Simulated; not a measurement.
# TlF: bonding charge in real space

For TlF at its listed geometry, this session asks how the density differs from that of free atoms, which states sit where, how the density follows a moved atom, where an added electron goes, how charge passes between sublattices and how the functional moves the density.

Computed with an electronic-structure code (DFT PBE, scalar-relativistic, plane waves, PAW, unless a step's input says otherwise).

### 1 The system as given

It takes space group I4/mmm (No. 139, tetragonal). The conventional cell has a = 3.804 Å, b = 3.804 Å, c = 6.120 Å, α = 90.00°, β = 90.00°, γ = 90.00°. Around Tl (site symmetry 4/mmm) lie 6 F at 2.69 to 3.06 Å. F (site symmetry 4/mmm) has 6 Tl at 2.69 to 3.06 Å as nearest neighbours.

As a file:

```
Tl F
1.0
     3.80400    0.00000    0.00000
     0.00000    3.80400    0.00000
    -1.90200   -1.90200    3.06000
Tl F
1 1
Direct
  0.00000 0.00000 0.00000
  0.50000 0.50000 0.00000
```

The structure comes from the Crystallography Open Database.

### 2 Ground state at the listed geometry

input.yaml reads:

```yaml
crystal:
  lattice:
    - [3.804, 0.0, 0.0]
    - [0.0, 3.804, 0.0]
    - [-1.902, -1.902, 3.06]
  atoms:
    - { symbol: Tl, position: [0.0, 0.0, 0.0] }
    - { symbol: F, position: [0.5, 0.5, 0.0] }
basis:
  ecutwfc: 500
  fft_grid_basis: typed
kpoints:
  mp_grid: { grid: [10, 10, 10] }
hamiltonian:
  xc: pbe
  pseudopotentials: { kind: paw }
scf:
  occupations: { method: gaussian, width: 0.05 }
output:
  forces: true
  stress: true
  eigenvalues: true
  bader: true
  write_density: true
  volumetric_format: npy
  elf: true
```

Command:

```sh
$ dft run input.yaml --threads 1 --pin off --max-ram 2560MiB --backend cpu --events-out ev --progress --plain --runs-dir out
```

Standard output, shortened:

```text
Warning: RAYON_NUM_THREADS=1 ignored (pool sized by the plan → 1); use --threads N
[...]
Pseudopotentials: kind: paw
Pseudopotential: Tl, paw, valence charge 13, recommended cutoff 420 eV (normal), Tl.paw
Pseudopotential: F, paw, valence charge 7, recommended cutoff 420 eV (normal), F.paw
Functional definition: PBE
[...]
Crystal: 2 atoms, lattice volume = 44.279 Å³
Basis set: ecut = 500 eV, 1127 PW (Γ), exchange–correlation on 60×60×60 points (8 copies of the dense FFT grid, shifted against one another)
Bands: 14, of which v1, the nominal top of the filled ones, is band 10 counted from 1 (9 counted from 0)
Symmetry: 16 space group operations
Space group: I4/mmm (ITA 139), of the structure as read, at distance tolerance 3.5e-5 Å
k-points: 102 of 1000
[...]
SCF iter   1: F=—  HF=-12253.081258 eV  |F-HF|=—  |Δ(HF+E_count)|=         —  Δρ=1.71e-3  dr2=2.86e-4  ethr=1.77e-3  ⟨swp⟩=6.0  Hψ=8205  notcnv=0
[...]
SCF iter   6: F=-12253.080408 eV  HF=-12253.080408 eV  |F-HF|=1.33e-10  |Δ(HF+E_count)|=   1.46e-7  Δρ=9.01e-7  dr2=3.37e-10  ethr=1.97e-10  ⟨swp⟩=2.0  Hψ=4725  notcnv=0
[...]
SCF converged after 6 iterations
Free energy (F): -12253.080408 eV
[...]
E sigma→0 (E₀):  -12253.080408 eV
Fermi energy:    6.356244 eV
[...]
--- Forces (eV/Å), atoms counted from 1 ---
  atom   1  Tl    -0.00000000     0.00000000     0.00000000
  atom   2  F      0.00000000     0.00000000     0.00000000
[...]
--- Stress (GPa, compression-positive) ---
        3.942785       0.000000       0.000000
        0.000000       3.942785       0.000000
        0.000000       0.000000      -0.418094
  P = ⅓ Tr σ = 2.4892 GPa (24.892 kbar)
--- Band table (eV; the first three rows and the last of 102) ---
  k-point 0: bands = ["-15.7510", "-4.2302", "-4.1820", "-4.1820", "-4.1609", "-4.0059", "0.4685", "2.6473", "2.6473", "2.9164", "13.9193", "15.5383", "15.5383", "17.6470"]
[...]
--- Bader charges: 2 sites ---
  site symbol  charge [e]  shift [e]
     0     Tl      0.8057     0.0000
     1      F     -0.8057     0.0000
  estimated error of the sums over rays = 2.3e-4 e
```

Wall time 25 s (1 thread of Arm Neoverse N1, shared host); peak memory 0.36 GiB.

### 3 The fields of the base run

Axes a, b and c in the maps are those of this run's conventional cell (a, b, c = 3.804, 3.804, 6.120 Å).

Density in a lattice plane of the grid's cell (edges 3.80 and 6.12 Å, at 0.000 of the third edge), which holds Tl and F.

Ten even steps from '0' (0.01 e/Å³) to '9' (14.07 e/Å³):
```
43100000000013
21100000000011
00000000000000
00000000000000
00000000000000
00000000000000
00000000000000
11000000000001
63100000000013
96200000000026
63100000000013
11000000000001
00000000000000
00000000000000
00000000000000
00000000000000
00000000000000
21100000000011
43100000000013
64210000000124
```
Columns run along the first of these edges and rows up along the second, over one cell in 14 and 20 even steps from the bottom left corner. Atoms in the plane (fractional): Tl at (0.00, 0.00), F at (0.00, 0.50).

ELF in the same plane.

Values, 12 rows by 8 columns:
```
0.14 0.34 0.41 0.19 0.03 0.19 0.41 0.34
0.41 0.38 0.31 0.10 0.02 0.10 0.31 0.38
0.10 0.09 0.05 0.02 0.01 0.02 0.05 0.09
0.40 0.28 0.08 0.02 0.02 0.02 0.08 0.28
0.80 0.78 0.35 0.04 0.03 0.04 0.35 0.78
0.41 0.79 0.50 0.05 0.03 0.05 0.50 0.79
0.80 0.78 0.35 0.04 0.03 0.04 0.35 0.78
0.40 0.28 0.08 0.02 0.02 0.02 0.08 0.28
0.10 0.09 0.05 0.02 0.01 0.02 0.05 0.09
0.41 0.38 0.31 0.10 0.02 0.10 0.31 0.38
0.14 0.34 0.41 0.19 0.03 0.19 0.41 0.34
0.11 0.11 0.43 0.22 0.03 0.22 0.43 0.11
```
Columns run along the first of these edges and rows up along the second, over one cell in 8 and 12 even steps from the bottom left corner. Atoms in the plane (fractional): Tl at (0.00, 0.00), F at (0.00, 0.50).

Both are smooth fields of the valence electrons: close to the nuclei they are not physical.

Maxima of ELF outside the ion cores: 0.81 in the shell around F, 0.6 Å from F.

The reference for the deformation density is the superposition of neutral spherical atoms (taken from a run stopped after its first cycle, not shown).

Deformation density: the crystal less neutral atoms. These are valence pseudo-densities (PAW): inside the atomic spheres they are not the true ones.

Deformation density in a lattice plane of the grid's cell (edges 3.80 and 3.80 Å, at 0.000 of the third edge), which holds Tl and F.

Ten even steps from '0' (-33.57 × 10⁻³ e/Å³) to '9' (117.01 × 10⁻³ e/Å³):
```
001232111111111111123210
123332111111111111123332
223321111112221111112332
222211112223332221111222
111111123344544332111111
111111234567776543211111
111112346789998764321111
111123467999999976432111
111123468999899986432111
111123578998789987532111
111123468999899986432111
111123467999999976432111
111112346789998764321111
111111234567776543211111
111111123344544332111111
222211112223332221111222
223321111112221111112332
123332111111111111123332
001232111111111111123210
000222111111111111122200
```
Columns run along the first of these edges and rows up along the second, over one cell in 24 and 20 even steps from the bottom left corner. Atoms in the plane (fractional): Tl at (0.00, 0.00), F at (0.50, 0.50).

> What does the deformation density say about the bonding?

F–Tl (2.69 Å): Δρ is −0.006 e/Å³ at the midpoint: little charge gathers at the midpoint.
F–Tl (3.06 Å): Δρ is −0.009 e/Å³ at the midpoint: little charge gathers at the midpoint.
Outside the cores the largest gain is 0.11 e/Å³, at the edge of the F core regions, and the largest loss 0.02 e/Å³, 1.4 Å from a Tl nucleus.
The rearranged charge, half the integral of |Δρ|, is about 0.21 e an atom.
Bader charges: Tl +0.81 and F −0.81 e.

### 4 Densities by energy window

The windows are set from the levels of the base run, in eV from its Fermi level.

input.yaml: that of step 2 with these lines changed.

```diff
@@ -18,9 +18,28 @@
   occupations: { method: gaussian, width: 0.05 }
+  n_extra_bands: 6
 output:
   forces: true
-  stress: true
+  stress: false
   eigenvalues: true
-  bader: true
-  write_density: true
+  bader: false
+  write_density: false
   volumetric_format: npy
-  elf: true
+  band_densities:
+    - { e_range: [-1.62, -1.01] }
+    - { e_range: [1.01, 1.62] }
+    - { e_range: [-6.19, -4.45] }
+    - { e_range: [-4.45, -2.74] }
+    - { e_range: [-6.2, -0.99] }
+    - { e_range: [-10.68, -10.26] }
+    - { e_range: [-22.14, -22.0] }
+  dos:
+    e_range: [-30, 8]
+    de: 0.02
+    method: { smearing: { sigma: 0.03, scheme: gaussian } }
+    projected: { site_lists: { F: [F], Tl: [Tl] } }
+checkpoint:
+  read: start.run
+  write: ck
+  compress: false
+  write_wavefunctions: false
+  write_every: 100000
```

Command:

```sh
$ dft run input.yaml --threads 1 --pin off --max-ram 2560MiB --backend cpu --events-out ev --progress --plain --runs-dir out
```

Standard output, shortened:

```text
Warning: RAYON_NUM_THREADS=1 ignored (pool sized by the plan → 1); use --threads N
scf.n_extra_bands = 6 over 10 filled bands (N_el = 20.0): the run solves 16 bands
[...]
[... 4 set-up lines as earlier in the session ...]
[...]
Crystal: 2 atoms, lattice volume = 44.279 Å³
Basis set: ecut = 500 eV, 1127 PW (Γ), exchange–correlation on 60×60×60 points (8 copies of the dense FFT grid, shifted against one another)
Bands: 16, of which v1, the nominal top of the filled ones, is band 10 counted from 1 (9 counted from 0)
[... 2 set-up lines as earlier in the session ...]
k-points: 102 of 1000
[...]
  atom   2  F      0.00000000     0.00000000     0.00000000
[...]
--- Band table (eV; the first three rows and the last of 102) ---
  k-point 0: bands = ["-15.7510", "-4.2302", "-4.1820", "-4.1820", "-4.1609", "-4.0059", "0.4686", "2.6473", "2.6473", "2.9164", "13.9193", "15.5383", "15.5383", "17.6470", "18.2055", "18.3642"]
[...]
--- Band densities, each state counted as filled ---
  window                                       electrons  max residual (eV)  cut levels
  e_range: [-1.62, -1.01]                       0.448000             2.3e-6           0
  e_range: [1.01, 1.62]                         0.104000             2.6e-4           0
  e_range: [-6.19, -4.45]                       2.024000             2.3e-6           0
  e_range: [-4.45, -2.74]                       4.240000             2.2e-6           0
  e_range: [-6.2, -0.99]                        8.000000             2.3e-6           0
  e_range: [-10.68, -10.26]                    10.000000             2.2e-6           0
  e_range: [-22.14, -22]                        2.000000             2.3e-6           0
```

It took 7.4 s on 1 thread of Arm Neoverse N1, shared host; peak memory 0.35 GiB.

```
window (eV from the valence-band maximum)                                        what it holds  electrons a cell                       main Löwdin character
                      −21.12 to −20.98 eV  a separate group of bands (semicore or deep states)              2.00                                 F 2s (95 %)
                        −9.66 to −9.24 eV                            a separate group of bands             10.00                           Tl 5d (over 95 %)
                           −5.2 to 0.0 eV                         the whole upper valence band              8.00                F 2p (70 %) and Tl 6s (20 %)
                          −5.2 to −3.4 eV            the lower third of the upper valence band              2.02  Tl 6s (50 %), F 2p (40 %) and Tl 6p (10 %)
                          −3.4 to −1.7 eV           the middle third of the upper valence band              4.24                                 F 2p (90 %)
                           −0.6 to 0.0 eV                          the top of the valence band              0.45                F 2p (55 %) and Tl 6s (40 %)
                          +2.0 to +2.6 eV                    the bottom of the conduction band              0.10                                Tl 6p (85 %)
```

Density of the top of the valence band, scaled to one electron a cell, in a lattice plane of the grid's cell (edges 3.80 and 3.80 Å, at 0.000 of the third edge), which holds Tl and F.

Ten even steps from ' ' (-0.14 1/Å³) to '@' (1.21 1/Å³):
```
      ......................................    
    ..........................................  
................................................
................................................
................................................
................................................
....................::::--::::..................
..................::==++**++==::................
................::--**%%@@%%**--::..............
................::==##@@@@@@##==::..............
................::--**%%@@%%**--::..............
..................::==++**++==::................
....................::::--::::..................
................................................
................................................
................................................
................................................
    ..........................................  
      ......................................    
      ......................................    
```
Columns run along the first of these edges and rows up along the second, over one cell in 24 and 20 even steps from the bottom left corner. Atoms in the plane (fractional): Tl at (0.00, 0.00), F at (0.50, 0.50).

Löwdin projections on the PAW files' atomic orbitals give F 2p (55 %) and Tl 6s (40 %). In space (atomic cells sized by Bader volumes) the density divides as F about 55 % and Tl about 45 %. The states are tightly held on the atoms.

### 5 Moving F2 by 0.10 Å

The shift is (0.097, -0.024, -0.001) Å; all periodic copies of the atom move with it.

input.yaml: that of step 2 with these lines changed.

```diff
@@ -7,3 +7,3 @@
     - { symbol: Tl, position: [0.0, 0.0, 0.0] }
-    - { symbol: F, position: [0.5, 0.5, 0.0] }
+    - { symbol: F, position: [0.5254170882, 0.4936164872, -0.0002222834] }
 basis:
@@ -25,2 +25 @@
   volumetric_format: npy
-  elf: true
```

Command:

```sh
$ dft run input.yaml --threads 1 --pin off --max-ram 2560MiB --backend cpu --events-out ev --progress --plain --runs-dir out
```

Standard output, shortened:

```text
Warning: RAYON_NUM_THREADS=1 ignored (pool sized by the plan → 1); use --threads N
[...]
[... 4 set-up lines as earlier in the session ...]
[...]
Crystal: 2 atoms, lattice volume = 44.279 Å³
Basis set: ecut = 500 eV, 1127 PW (Γ), exchange–correlation on 60×60×60 points (8 copies of the dense FFT grid, shifted against one another)
Bands: 14, of which v1, the nominal top of the filled ones, is band 10 counted from 1 (9 counted from 0)
Symmetry: 1 space group operations
Space group: P1 (ITA 1), of the structure as read, at distance tolerance 3.5e-5 Å
k-points: 504 of 1000 (time reversal used)
[...]
SCF converged after 6 iterations
Free energy (F): -12253.076550 eV
[...]
E sigma→0 (E₀):  -12253.076550 eV
Fermi energy:    6.359176 eV
[...]
--- Forces (eV/Å), atoms counted from 1 ---
  atom   1  Tl     0.07695122    -0.02021286     0.00026803
  atom   2  F     -0.07691199     0.02020284    -0.00026670
[...]
--- Stress (GPa, compression-positive) ---
        4.110679      -0.071372       0.000005
       -0.071372       4.125499      -0.000004
        0.000005      -0.000004      -0.376363
  P = ⅓ Tr σ = 2.6199 GPa (26.199 kbar)
--- Band table (eV; the first three rows and the last of 504) ---
  k-point 0: bands = ["-15.7690", "-4.2268", "-4.1793", "-4.1769", "-4.1576", "-4.0066", "0.4711", "2.6336", "2.6478", "2.9055", "13.9134", "15.5029", "15.5612", "17.6391"]
[...]
--- Bader charges: 2 sites ---
  site symbol  charge [e]  shift [e]
     0     Tl      0.8050     0.0000
     1      F     -0.8050     0.0000
  estimated error of the sums over rays = 1.9e-4 e
```

It took 67 s on 1 thread of Arm Neoverse N1, shared host; peak memory 0.67 GiB.

Change of the density less the rigid motion of the neutral atom's own density.

About 0.05 e is rearranged in the cell. The largest gain outside the cores, 0.02 e/Å³, lies 0.8 Å from a F nucleus, and the largest loss, 0.02 e/Å³, 0.9 Å from a F nucleus.

The force on it changes by 0.08 eV/Å along the move, against it: a stiffness of about 0.8 eV/Å² for this sublattice shift.

### 6 Adding 0.5 electron a cell

A uniform background keeps the cell neutral, and the atoms stay fixed.

input.yaml: that of step 2 with these lines changed.

```diff
@@ -8,2 +8,3 @@
     - { symbol: F, position: [0.5, 0.5, 0.0] }
+total_charge: -0.5
 basis:
@@ -25,2 +26 @@
   volumetric_format: npy
-  elf: true
```

Command:

```sh
$ dft run input.yaml --threads 1 --pin off --max-ram 2560MiB --backend cpu --events-out ev --progress --plain --runs-dir out
```

Standard output, shortened:

```text
Warning: RAYON_NUM_THREADS=1 ignored (pool sized by the plan → 1); use --threads N
[...]
[... 4 set-up lines as earlier in the session ...]
[...]
Crystal: 2 atoms, lattice volume = 44.279 Å³
Basis set: ecut = 500 eV, 1127 PW (Γ), exchange–correlation on 60×60×60 points (8 copies of the dense FFT grid, shifted against one another)
Bands: 15, of which v1, the nominal top of the filled ones, is band 10 counted from 1 (9 counted from 0)
[... 2 set-up lines as earlier in the session ...]
k-points: 102 of 1000
[...]
SCF iter   1: F=—  HF=-12249.802291 eV  |F-HF|=—  |Δ(HF+E_count)|=         —  Δρ=8.47e-2  dr2=2.75e0  ethr=1.77e-3  ⟨swp⟩=6.0  Hψ=8683  notcnv=0
[...]
SCF converged after 8 iterations
Free energy (F): -12249.026806 eV
[...]
E sigma→0 (E₀):  -12249.025745 eV
Entropy (-TS):   -0.002121 eV (-1.060 meV/atom)
Fermi energy:    8.327073 eV
[...]
--- Forces (eV/Å), atoms counted from 1 ---
  atom   1  Tl    -0.00000000     0.00000000     0.00000000
  atom   2  F      0.00000000     0.00000000     0.00000000
[...]
--- Stress (GPa, compression-positive) ---
        3.162005       0.000000       0.000000
        0.000000       3.162005       0.000000
        0.000000       0.000000      -1.521999
  P = ⅓ Tr σ = 1.6007 GPa (16.007 kbar)
--- Band table (eV; the first three rows and the last of 102) ---
  k-point 0: bands = ["-15.9434", "-4.3800", "-4.2978", "-4.2978", "-4.2712", "-4.1556", "0.1889", "2.4450", "2.4450", "2.7369", "13.7067", "15.3191", "15.3191", "16.9123", "17.7056"]
[...]
--- Bader charges: 2 sites ---
  site symbol  charge [e]  shift [e]
     0     Tl      0.3839     0.0000
     1      F     -0.8839     0.0000
  estimated error of the sums over rays = 1.7e-4 e
```

It took 25 s on 1 thread of Arm Neoverse N1, shared host; peak memory 0.36 GiB.

Change of density for each electron added.

Density after less before, for each carrier, in a lattice plane of the grid's cell (edges 3.80 and 3.80 Å, at 0.000 of the third edge), which holds Tl and F.

Ten even steps from '0' (1.96 × 10⁻³ per Å³) to '9' (116.39 × 10⁻³ per Å³):
```
332000112211111221100023
221000111111111111100012
000001111111111111110000
000011111100000111111000
111111100000000000111111
211111000000000000011111
221111000000000000011112
221110000011111000001112
211110000124642100001111
111110000126962100001111
211110000124642100001111
221110000011111000001112
221111000000000000011112
211111000000000000011111
111111100000000000111111
000011111100000111111000
000001111111111111110000
221000111111111111100012
332000112211111221100023
333100112222122221100133
```
Columns run along the first of these edges and rows up along the second, over one cell in 24 and 20 even steps from the bottom left corner. Atoms in the plane (fractional): Tl at (0.00, 0.00), F at (0.50, 0.50).

> Describe the change of density.

In space (atomic cells sized by Bader volumes, not orbital character) the change of density that the added electron brings, screening included, divides as Tl about 80 % and F about 20 %; this need not match the band edge's orbital character. There is almost no counter-flow of charge.

### 7 The crystal without its Tl atoms

The atoms left keep their places in the same cell.

input.yaml reads:

```yaml
crystal:
  lattice:
    - [3.804, 0.0, 0.0]
    - [0.0, 3.804, 0.0]
    - [-1.902, -1.902, 3.06]
  atoms:
    - { symbol: F, position: [0.5, 0.5, 0.0], spin: 1.0 }
magnetization:
  spin_polarized: true
basis:
  ecutwfc: 500
  fft_grid_basis: typed
kpoints:
  mp_grid: { grid: [10, 10, 10] }
hamiltonian:
  xc: pbe
  pseudopotentials: { kind: paw }
scf:
  occupations: { method: gaussian, width: 0.1 }
output:
  forces: true
  stress: true
  eigenvalues: true
  bader: true
  write_density: true
  volumetric_format: npy
  populations: true
```

Command:

```sh
$ dft run input.yaml --threads 1 --pin off --max-ram 2560MiB --backend cpu --events-out ev --progress --plain --runs-dir out
```

Standard output, shortened:

```text
Warning: RAYON_NUM_THREADS=1 ignored (pool sized by the plan → 1); use --threads N
[...]
[... 3 set-up lines as earlier in the session ...]
[...]
Crystal: 1 atoms, lattice volume = 44.279 Å³
Basis set: ecut = 500 eV, 1127 PW (Γ), exchange–correlation on 60×60×60 points (8 copies of the dense FFT grid, shifted against one another)
Bands: 8, of which v1, the nominal top of the filled ones, is band 4 counted from 1 (3 counted from 0)
[... 2 set-up lines as earlier in the session ...]
Magnetic group: BNS 139.531 (UNI 1191), of the structure as read, at distance tolerance 3.5e-5 Å
k-points: 102 of 1000
[...]
Starting moments: Σ|m| = 1 μB on 1 of 1 site
[...]
Per-site moments (μB) at R_I (Å): [(1.0010589055003565, 1.56915)]
Free energy (F): -804.316006 eV
[...]
E sigma→0 (E₀):  -804.297701 eV
Entropy (-TS):   -0.036609 eV (-36.609 meV/atom)
Fermi energy:    -8.120576 eV
[...]
--- Forces (eV/Å), atoms counted from 1 ---
  atom   1  F      0.00000000    -0.00000000     0.00000000
[...]
--- Stress (GPa, compression-positive) ---
       -0.675464       0.000000       0.000000
        0.000000      -0.675464       0.000000
        0.000000       0.000000      -0.267287
  P = ⅓ Tr σ = -0.5394 GPa (-5.394 kbar)
--- Band table (eV; the first three rows and the last of 204) ---
  k-point 0 ↑: bands = ["-28.7449", "-10.2000", "-10.2000", "-9.0570", "0.1311", "11.7827", "12.3516", "12.3516"]
[...]
--- Löwdin populations: 1 site ---
  site symbol       q [e]    m [muB]
     0      F      6.9983     1.0000
  spilling = 0.000248 (of n_electrons = 7.000000)
--- Bader charges: 1 site ---
  site symbol  charge [e]  shift [e]    m [muB]
     0      F      0.0000     0.0000     1.0000
  estimated error of the sums over rays = 3.3e-7 e
```

It took 20 s on 1 thread of Arm Neoverse N1, shared host; peak memory 0.34 GiB.

[end of part 1 of 2]
